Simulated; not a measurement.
# Te2Mo: S on a Te site

What does S on a Te site do to the electrons of Te2Mo (P-6m2 host)? The defect is relaxed in a supercell and its densities are compared with the perfect crystal's.

Program: an electronic-structure code. Level of theory: DFT PBE, scalar-relativistic, plane waves, PAW. These are calculated values, not measurements.

### 1 The structure to begin with

It takes space group P-6m2 (No. 187, hexagonal). Conventional cell: a = 3.560 Å, b = 3.560 Å, c = 17.524 Å, α = 90.00°, β = 90.00°, γ = 120.00°. Te (site symmetry 3m) is surrounded by 3 Mo at 2.73 Å. Mo (site symmetry -6m2) has 6 Te at 2.73 Å in its first shell of neighbours.

Coordinates:

```cif
data_structure
_symmetry_space_group_name_H-M 'P-6m2'
_symmetry_Int_Tables_number 187
_cell_length_a 3.5602
_cell_length_b 3.5602
_cell_length_c 17.5241
_cell_angle_alpha 90.000
_cell_angle_beta 90.000
_cell_angle_gamma 120.000
_cell_volume 192.36
loop_
_atom_site_label
_atom_site_type_symbol
_atom_site_symmetry_multiplicity
_atom_site_Wyckoff_symbol
_atom_site_fract_x
_atom_site_fract_y
_atom_site_fract_z
_atom_site_occupancy
Te1 Te 2 i 0.66667 0.33333 0.89786 1
Mo1 Mo 1 a 0.00000 0.00000 0.00000 1
```

The runs take a perfect supercell of 48 atoms; the defect goes to fractional position (0.891, 0.417, 0.102).

### 2 The perfect supercell

Input file input.yaml:

```yaml
crystal:
  lattice:
    - [7.120464, 12.333008, 0.0]
    - [14.24093, 0.0, 0.0]
    - [1.780116, 3.083252, -17.524058]
  atoms:
    - { symbol: Te, position: [0.891131, 0.416666, 0.102144] }
    - { symbol: Te, position: [0.141131, 0.416666, 0.102144] }
    - { symbol: Te, position: [0.141131, 0.166666, 0.102144] }
    - { symbol: Te, position: [0.391131, 0.916666, 0.102144] }
    - { symbol: Te, position: [0.641131, 0.916666, 0.102144] }
    - { symbol: Te, position: [0.891131, 0.916666, 0.102144] }
    - { symbol: Te, position: [0.141131, 0.916666, 0.102144] }
    - { symbol: Te, position: [0.641131, 0.666666, 0.102144] }
    - { symbol: Te, position: [0.891131, 0.666666, 0.102144] }
    - { symbol: Te, position: [0.141131, 0.666666, 0.102144] }
    - { symbol: Te, position: [0.391131, 0.416666, 0.102144] }
    - { symbol: Te, position: [0.641131, 0.416666, 0.102144] }
    - { symbol: Te, position: [0.391131, 0.166666, 0.102144] }
    - { symbol: Te, position: [0.641131, 0.166666, 0.102144] }
    - { symbol: Te, position: [0.891131, 0.166666, 0.102144] }
    - { symbol: Te, position: [0.391131, 0.666666, 0.102144] }
    - { symbol: Te, position: [0.692203, 0.416666, 0.897856] }
    - { symbol: Te, position: [0.942203, 0.416666, 0.897856] }
    - { symbol: Te, position: [0.942203, 0.166666, 0.897856] }
    - { symbol: Te, position: [0.192203, 0.916666, 0.897856] }
    - { symbol: Te, position: [0.442203, 0.916666, 0.897856] }
    - { symbol: Te, position: [0.692203, 0.916666, 0.897856] }
    - { symbol: Te, position: [0.942203, 0.916666, 0.897856] }
    - { symbol: Te, position: [0.442203, 0.666666, 0.897856] }
    - { symbol: Te, position: [0.692203, 0.666666, 0.897856] }
    - { symbol: Te, position: [0.942203, 0.666666, 0.897856] }
    - { symbol: Te, position: [0.192203, 0.416666, 0.897856] }
    - { symbol: Te, position: [0.442203, 0.416666, 0.897856] }
    - { symbol: Te, position: [0.192203, 0.166666, 0.897856] }
    - { symbol: Te, position: [0.442203, 0.166666, 0.897856] }
    - { symbol: Te, position: [0.692203, 0.166666, 0.897856] }
    - { symbol: Te, position: [0.192203, 0.666666, 0.897856] }
    - { symbol: Mo, position: [0.5, 0.5, 0.0] }
    - { symbol: Mo, position: [0.75, 0.5, 0.0] }
    - { symbol: Mo, position: [0.75, 0.25, 0.0] }
    - { symbol: Mo, position: [0.0, 0.0, 0.0] }
    - { symbol: Mo, position: [0.25, 0.0, 0.0] }
    - { symbol: Mo, position: [0.5, 0.0, 0.0] }
    - { symbol: Mo, position: [0.75, 0.0, 0.0] }
    - { symbol: Mo, position: [0.25, 0.75, 0.0] }
    - { symbol: Mo, position: [0.5, 0.75, 0.0] }
    - { symbol: Mo, position: [0.75, 0.75, 0.0] }
    - { symbol: Mo, position: [0.0, 0.5, 0.0] }
    - { symbol: Mo, position: [0.25, 0.5, 0.0] }
    - { symbol: Mo, position: [0.0, 0.25, 0.0] }
    - { symbol: Mo, position: [0.25, 0.25, 0.0] }
    - { symbol: Mo, position: [0.5, 0.25, 0.0] }
    - { symbol: Mo, position: [0.0, 0.75, 0.0] }
basis:
  ecutwfc: 420
  fft_grid_basis: typed
kpoints:
  mp_grid: { grid: [1, 1, 1] }
hamiltonian:
  xc: pbe
  pseudopotentials: { kind: paw }
scf:
  occupations: { method: gaussian, width: 0.05 }
output:
  forces: true
  stress: false
  eigenvalues: true
  bader: false
  write_density: true
  volumetric_format: npy
```

Command:

```
> dft run input.yaml --threads 8 --pin off --max-ram 16384MiB --backend cpu --events-out ev --progress --plain --runs-dir out
```

The log of the run, cut to the lines that bear on the results:

```text
Warning: RAYON_NUM_THREADS=8 ignored (pool sized by the plan → 8); use --threads N
[...]
Pseudopotentials: kind: paw
Pseudopotential: Te, paw, valence charge 16, recommended cutoff 420 eV (normal), Te.paw
Pseudopotential: Mo, paw, valence charge 14, recommended cutoff 420 eV (normal), Mo.paw
Functional definition: PBE
[...]
Crystal: 48 atoms, lattice volume = 3077.812 Å³
Basis set: ecut = 420 eV, 60145 PW (Γ), exchange–correlation on 192×192×240 points (8 copies of the dense FFT grid, shifted against one another)
Bands: 442, of which v1, the nominal top of the filled ones, is band 368 counted from 1 (367 counted from 0)
Symmetry: 32 space group operations
[...]
SCF iter   8: F=-302668.354061 eV  HF=-302668.354061 eV  |F-HF|=3.03e-9  |Δ(HF+E_count)|=   3.38e-7  Δρ=5.19e-7  dr2=1.30e-8  ethr=1.36e-11  ⟨swp⟩=12.0  Hψ=2058  notcnv=0
[...]
SCF converged after 8 iterations
Free energy (F): -302668.354061 eV
[...]
E sigma→0 (E₀):  -302668.354061 eV
Fermi energy:    2.338846 eV
[...]
--- Forces (eV/Å), atoms counted from 1 ---
  atom   1  Te     0.00004971    -0.00002626    -0.22619010
  atom   2  Te     0.00004971    -0.00002626    -0.22619010
  atom   3  Te     0.00004971    -0.00002626    -0.22619010
  atom   4  Te     0.00004971    -0.00002626    -0.22619010
  atom   5  Te     0.00004971    -0.00002626    -0.22619010
  atom   6  Te     0.00004971    -0.00002626    -0.22619010
  atom   7  Te     0.00004971    -0.00002626    -0.22619010
  atom   8  Te     0.00004971    -0.00002626    -0.22619010
[...]
--- Band table (eV) ---
[...]
```

Run time: 12 s. Hardware: 8 threads of Intel Xeon Platinum 8488C (Sapphire Rapids), shared host; peak memory 3.9 GiB.

### 3 Relaxing the defect cell


Changes to input.yaml since step 2:

```diff
@@ -6,3 +6,3 @@
   atoms:
-    - { symbol: Te, position: [0.891131, 0.416666, 0.102144] }
+    - { symbol: S, position: [0.8918569715, 0.4140798075, 0.1047108734], spin: 0.5 }
     - { symbol: Te, position: [0.141131, 0.416666, 0.102144] }
@@ -39,3 +39,3 @@
     - { symbol: Mo, position: [0.5, 0.5, 0.0] }
-    - { symbol: Mo, position: [0.75, 0.5, 0.0] }
+    - { symbol: Mo, position: [0.7481151263, 0.5047248838, -0.0022831353], spin: 0.5 }
     - { symbol: Mo, position: [0.75, 0.25, 0.0] }
@@ -48,5 +48,5 @@
     - { symbol: Mo, position: [0.75, 0.75, 0.0] }
-    - { symbol: Mo, position: [0.0, 0.5, 0.0] }
+    - { symbol: Mo, position: [-0.0044067369, 0.503327614, 0.000144389], spin: 0.5 }
     - { symbol: Mo, position: [0.25, 0.5, 0.0] }
-    - { symbol: Mo, position: [0.0, 0.25, 0.0] }
+    - { symbol: Mo, position: [-0.0063090756, 0.2499161787, 0.00203171], spin: 0.5 }
     - { symbol: Mo, position: [0.25, 0.25, 0.0] }
@@ -54,2 +54,4 @@
     - { symbol: Mo, position: [0.0, 0.75, 0.0] }
+magnetization:
+  spin_polarized: true
 basis:
@@ -67,5 +69,10 @@
   stress: false
-  eigenvalues: true
+  eigenvalues: false
   bader: false
-  write_density: true
+  write_density: false
   volumetric_format: npy
+  populations: true
+relax:
+  adjacent_minimum: "off"
+  max_steps: 30
+  f_tol: 0.05
```

Command:

```
> dft run input.yaml --threads 8 --pin off --max-ram 16384MiB --backend cpu --events-out ev --progress --plain --runs-dir out
```

The log of the run:

```text
settings of this run that can trade accuracy for cost: output.eigenvalues: false. Do not mix this run's numbers with those of runs without the same settings; the input reference describes each key
Warning: RAYON_NUM_THREADS=8 ignored (pool sized by the plan → 8); use --threads N
Engine: dft, x86_64-unknown-linux-gnu
[... 1 set-up line as earlier in the session ...]
Pseudopotential: S, paw, valence charge 6, recommended cutoff 420 eV (normal), S.paw
[... 3 set-up lines as earlier in the session ...]
  parameter kappa = 0.804
  parameter beta = 0.06672455060314922
  exchange = pbe_x(kappa = kappa, mu = beta*pi^2/3)
  correlation = pbe_c(beta = beta)
Crystal: 48 atoms, lattice volume = 3077.812 Å³
Basis set: ecut = 420 eV, 60145 PW (Γ), exchange–correlation on 192×192×240 points (8 copies of the dense FFT grid, shifted against one another)
Bands: 437, of which v1, the nominal top of the filled ones, is band 363 counted from 1 (362 counted from 0)
Symmetry: 1 space group operations
Space group: P1 (ITA 1), of the structure as read, at distance tolerance 1.5e-4 Å
Magnetic group: BNS 1.1 (UNI 1), of the structure as read, at distance tolerance 1.5e-4 Å
k-points: 1
Non-local potential: S, projectors of the file, l = 0: 2, l = 1: 2, l = 2: 2
Non-local potential: Te, projectors of the file, l = 0: 2, l = 1: 2, l = 2: 2, l = 3: 2
Non-local potential: Mo, projectors of the file, l = 0: 3, l = 1: 2, l = 2: 2, l = 3: 1
PAW form: soft (Blöchl's): semilocal exchange-correlation on the pseudo side does not see the compensation charge
PAW one-centre angular grid: S, 110 points (default); XC on 64 Gauss nodes
PAW one-centre angular grid: Te, 590 points (default); XC on 64 Gauss nodes
PAW one-centre angular grid: Mo, 590 points (default); XC on 64 Gauss nodes
Initial density: superposition of atomic densities (neutral atoms: chi_scale 0, normalization atom)
Starting moments: Σ|m| = 2 μB on 4 of 48 sites
Initial wavefunctions: pseudopotential atomic-orbital guess
Functional: x = pbe(κ = 0.804, μ = 0.2195149727645171), c = pbe(β = 0.06672455060314922)
SCF iter   1: F=—  HF=-296600.587519 eV  |F-HF|=—  |Δ(HF+E_count)|=         —  Δρ=1.60e-2 (↑1.60e-2 ↓1.52e-2)  dr2=4.09e1  dr2_m=7.93e-2  M=0.000 μB ∫|m|=1.516 μB  β_m=0.30  ethr=3.10e-3  ⟨swp⟩=8.0  Hψ=3663  notcnv=0  defer=10
Mixer restart at iter 1: flushing history
preconditioner: auto → Resta (q_TF=auto, 2.145 Å⁻¹)  ε∞=3.4  [insulator: Δε(μ)=1.400 eV  Ē_g=7.378 eV  σ=0.050 eV  W_gap=1.00  n_scr=500 (ndim 8)  ℏωp=11.4 eV  f_vac=0.575  D(μ)=0.00/eV (n_scr^D=0)  ε∞_Penn≈3.4  vacuum switching on, ρ_ref=3.9e-3 e/Å³]
spin=Collinear: Resta preconditioning applied to the charge; magnetization (m = ρ↑ − ρ↓) channel mixes plain (no charge-response kernel on spin).
SCF iter   2: F=—  HF=-296593.214782 eV  |F-HF|=—  |Δ(HF+E_count)|=    7.37e0  Δρ=7.81e-3 (↑7.81e-3 ↓7.29e-3)  dr2=1.43e1  dr2_m=4.48e-2  M=0.000 μB ∫|m|=1.368 μB  β_m=0.36  ethr=3.10e-3  ⟨swp⟩=3.0  Hψ=1245  notcnv=0  defer=116
SCF iter   3: F=—  HF=-296591.019939 eV  |F-HF|=—  |Δ(HF+E_count)|=    2.19e0  Δρ=5.31e-3 (↑5.31e-3 ↓5.17e-3)  dr2=4.11e0  dr2_m=2.38e-2  M=0.000 μB ∫|m|=1.198 μB  β_m=0.53  ethr=1.97e-3  ⟨swp⟩=2.5  Hψ=1062  notcnv=0  defer=118
SCF iter   4: F=—  HF=-296590.172758 eV  |F-HF|=—  |Δ(HF+E_count)|=   8.47e-1  Δρ=1.96e-3 (↑1.96e-3 ↓1.70e-3)  dr2=9.19e-1  dr2_m=5.65e-3  M=0.000 μB ∫|m|=0.862 μB  β_m=0.52  ethr=5.66e-4  ⟨swp⟩=3.0  Hψ=1367  notcnv=0  defer=118
SCF iter   5: F=—  HF=-296590.203497 eV  |F-HF|=—  |Δ(HF+E_count)|=   3.07e-2  Δρ=1.77e-3 (↑1.74e-3 ↓1.77e-3)  dr2=1.26e0  dr2_m=3.10e-3  M=0.000 μB ∫|m|=0.732 μB  β_m=0.42  ethr=1.27e-4  ⟨swp⟩=3.0  Hψ=1293  notcnv=0  defer=118
SCF iter   6: F=—  HF=-296590.126541 eV  |F-HF|=—  |Δ(HF+E_count)|=   7.70e-2  Δρ=6.07e-4 (↑4.78e-4 ↓6.07e-4)  dr2=4.55e-2  dr2_m=2.29e-3  M=0.000 μB ∫|m|=0.668 μB  β_m=0.46  ethr=1.27e-4  ⟨swp⟩=2.0  Hψ=1002  notcnv=0  defer=118
[... 114 lines left out ...]
    - { symbol: Te, position: [0.19185754921792472, 0.9167044299795966, 0.8984329097868279] }
    - { symbol: Te, position: [0.44171656292911887, 0.9167845442865743, 0.898614374435596] }
    - { symbol: Te, position: [0.6917831853057115, 0.917156127845919, 0.8978392645755813] }
    - { symbol: Te, position: [0.9417863333472652, 0.9167736260411051, 0.8986075881271048] }
    - { symbol: Te, position: [0.44174868663157973, 0.6668236100187692, 0.8984167189050117] }
    - { symbol: Te, position: [0.6919015581166229, 0.6667652094843015, 0.8974352273056198] }
    - { symbol: Te, position: [0.9422304439700815, 0.6667924226647516, 0.897426925540677] }
    - { symbol: Te, position: [0.19216816201381418, 0.41687823952643427, 0.8974065572947584] }
    - { symbol: Te, position: [0.4417493782322821, 0.41683026736115525, 0.8986142920257655] }
    - { symbol: Te, position: [0.19217266466205798, 0.1665762695259515, 0.8973958420773344] }
    - { symbol: Te, position: [0.44229454467931817, 0.16661433863763692, 0.8978421105932304] }
    - { symbol: Te, position: [0.6918049269230676, 0.16657669435338063, 0.8978418962612555] }
    - { symbol: Te, position: [0.19185416817784653, 0.6668165748625428, 0.8984240530532107] }
    - { symbol: Mo, position: [0.49987528826187433, 0.5004075996389741, 0.0013903009547088878] }
    - { symbol: Mo, position: [0.7575967606989273, 0.49643685466430676, -0.0018910301446538509] }
    - { symbol: Mo, position: [0.749849119246258, 0.2502148718403716, 0.0002479237742478939] }
    - { symbol: Mo, position: [-0.0002973126702755879, 0.000562385579487401, 0.0014011478121262156] }
    - { symbol: Mo, position: [0.2486435976761201, 0.0005721501598697915, 0.0014113679541882828] }
    - { symbol: Mo, position: [0.49952962551553415, 0.00023744481094983838, 0.0013043116028751045] }
    - { symbol: Mo, position: [0.7491912492591485, 0.00022142813398534633, 0.0013136003850671004] }
    - { symbol: Mo, position: [0.24930986161671717, 0.7501167416474953, 0.0017484089049087516] }
    - { symbol: Mo, position: [0.49987841300671554, 0.7493695725030076, 0.0013876171858972861] }
    - { symbol: Mo, position: [0.749820824519149, 0.749859426284144, 0.00023942079885035802] }
    - { symbol: Mo, position: [-0.0033756957093630953, 0.49642881956063706, -0.0018971938781660205] }
    - { symbol: Mo, position: [0.2486606139003153, 0.5004097616019004, 0.001399080369597961] }
    - { symbol: Mo, position: [-0.003420872747969113, 0.25747512783568427, -0.0019146887911000816] }
    - { symbol: Mo, position: [0.24944448643133144, 0.2502304383309799, 0.0002614633165650688] }
    - { symbol: Mo, position: [0.4995464804702712, 0.249890209524944, 0.0013030920162038708] }
    - { symbol: Mo, position: [-0.00029856661026582176, 0.7493666033325774, 0.0013890240816554007] }
--- Löwdin populations: 48 sites ---
  site symbol       q [e]    m [muB]
     0      S      6.1403     0.0000
     1     Te     15.8850    -0.0000
     2     Te     15.8851    -0.0000
     3     Te     15.8940    -0.0000
     4     Te     15.8895     0.0000
     5     Te     15.8941    -0.0000
     6     Te     15.8871     0.0000
     7     Te     15.8848    -0.0000
     8     Te     15.8849    -0.0000
     9     Te     15.8872     0.0000
    10     Te     15.8939    -0.0000
    11     Te     15.8851    -0.0000
    12     Te     15.8895     0.0000
    13     Te     15.8895     0.0000
    14     Te     15.8847    -0.0000
    15     Te     15.8873     0.0000
    16     Te     15.8922    -0.0000
    17     Te     15.8983     0.0000
    18     Te     15.8921    -0.0000
    19     Te     15.8878     0.0000
    20     Te     15.8904    -0.0000
    21     Te     15.8907     0.0000
    22     Te     15.8905    -0.0000
    23     Te     15.8879     0.0000
    24     Te     15.8920    -0.0000
    25     Te     15.8922    -0.0000
    26     Te     15.8922    -0.0000
    27     Te     15.8904    -0.0000
    28     Te     15.8924    -0.0000
    29     Te     15.8906     0.0000
    30     Te     15.8907     0.0000
    31     Te     15.8879     0.0000
    32     Mo     14.0246     0.0000
    33     Mo     13.9515     0.0000
    34     Mo     14.0283    -0.0000
    35     Mo     14.0247     0.0000
    36     Mo     14.0246    -0.0000
    37     Mo     14.0276    -0.0000
    38     Mo     14.0277     0.0000
    39     Mo     14.0266    -0.0000
    40     Mo     14.0247     0.0000
    41     Mo     14.0283    -0.0000
    42     Mo     13.9514     0.0000
    43     Mo     14.0246     0.0000
    44     Mo     13.9514     0.0000
    45     Mo     14.0283    -0.0000
    46     Mo     14.0276    -0.0000
    47     Mo     14.0247    -0.0000
  spilling = 0.004246 (of n_electrons = 726.000000)
settings of this run that can trade accuracy for cost: output.eigenvalues: false. Do not mix this run's numbers with those of runs without the same settings; the input reference describes each key
```

Wall time 2.5 min (8 threads of Intel Xeon Platinum 8488C (Sapphire Rapids), shared host); peak memory 6.7 GiB.

```csv
step,energy from step 1 (eV),largest force component (eV/Å)
1,0.000,3.007
2,-0.899,1.741
3,-1.167,0.613
4,-1.188,0.095
5,-1.188,0.030
```

(Part 1 of 4 ends here.)
